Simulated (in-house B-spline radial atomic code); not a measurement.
# Te²⁺: ionisation energy by several methods

Aim: the ionisation energy of Te²⁺ by several methods, each as the difference of two self-consistent energies (Te²⁺ and the next ion, [Kr] 4d10 5s2 5p1).

Method: scalar-relativistic (X2C), several functionals, spin-polarised, exact exchange averaged over the configuration; spherical all-electron atom at the radial basis limit. Code: in-house B-spline radial atomic code version 1.

### 1 Starting point

```
element       : tellurium (Z = 52)
charge        : +2
electrons     : 50
configuration : [Kr] 4d10 5s2 5p2
nucleus       : Fermi, rms radius 4.742 fm
```

Outer shells as boxes (Hund's rule):

[Kr] 4d10 5s2 5p2
```
[Kr] core
4d [↑↓][↑↓][↑↓][↑↓][↑↓]
5s [↑↓]
5p [↑ ][↑ ][  ]
```

Where spins are not typed, each open shell is filled with up spins first.

### 2 LC-ωPBE

Settings of the run:

```ini
Z = 52
electrons = 50.0
configuration = [Kr] 4d10 5s2 5p2
hamiltonian = x2c
method = lc_wpbe
spin_polarised = True
nucleus = fermi
rms_radius = 4.7423
mass_number = 130
atomic_mass = 129.906222745
speed_of_light = 137.035999084
exact_exchange = averaged over the configuration
```

Command:

```
$ python run_scf.py task.json out
```

The settings of every run stand in task.json; they run in order.

### 3 CAM-B3LYP

Changes to the settings of step 2:

```diff
@@ -4,3 +4,3 @@
 hamiltonian = x2c
-method = lc_wpbe
+method = camb3lyp
 spin_polarised = True
```

### 4 B97-1

Changes to the settings of step 3:

```diff
@@ -4,3 +4,3 @@
 hamiltonian = x2c
-method = camb3lyp
+method = b97_1
 spin_polarised = True
```

### 5 PBE0

Changes to the settings of step 4:

```diff
@@ -4,3 +4,3 @@
 hamiltonian = x2c
-method = b97_1
+method = pbe0
 spin_polarised = True
```

### 6 ωB97X

Changes to the settings of step 5:

```diff
@@ -4,3 +4,3 @@
 hamiltonian = x2c
-method = pbe0
+method = wb97x
 spin_polarised = True
```

**Question.** The tabulated ionisation energy is 27.84 ± 0.04 eV (measured; NIST Atomic Spectra Database). What does each method give, and which comes nearest?

As calculated:

| method | rung | total energy (hartree) | ΔSCF (eV) | −ε highest (eV) | ΔSCF less tabulated (eV) |
| --- | --- | --- | --- | --- | --- |
| B97-1 | global hybrid | -6792.5759 | 27.404 | 23.938 (5p up) | -0.436 |
| PBE0 | global hybrid | -6792.4353 | 27.604 | 24.317 (5p up) | -0.236 |
| LC-ωPBE | range-separated hybrid | -6792.3147 | 27.692 | 27.160 (5p up) | -0.148 |
| CAM-B3LYP | range-separated hybrid | -6793.1499 | 27.611 | 25.622 (5p up) | -0.229 |
| ωB97X | range-separated hybrid | -6793.0269 | 27.310 | 26.464 (5p up) | -0.530 |

What this shows: Tables give 27.84 ± 0.04 eV (measured; NIST Atomic Spectra Database) for the ionisation energy. LC-ωPBE misses by -0.148 eV, the least, and ωB97X by -0.530 eV (1.9 %), the most. Relativistic terms that these runs lack can be as large as the gaps between close methods, so the nearest may be so by luck. Spin-orbit coupling is left out. Open shells are averaged (over orientations, and over spins where the run is restricted), while tables refer to the lowest levels.

**Sources of the measured values.**

From NIST Atomic Spectra Database: ionisation energy of Te²⁺ 27.84 ± 0.04 eV.

Run times: 5 timed runs behind this took 0.98 to 5.5 s of wall time each (median 4.6 s), on one thread (processor not recorded).
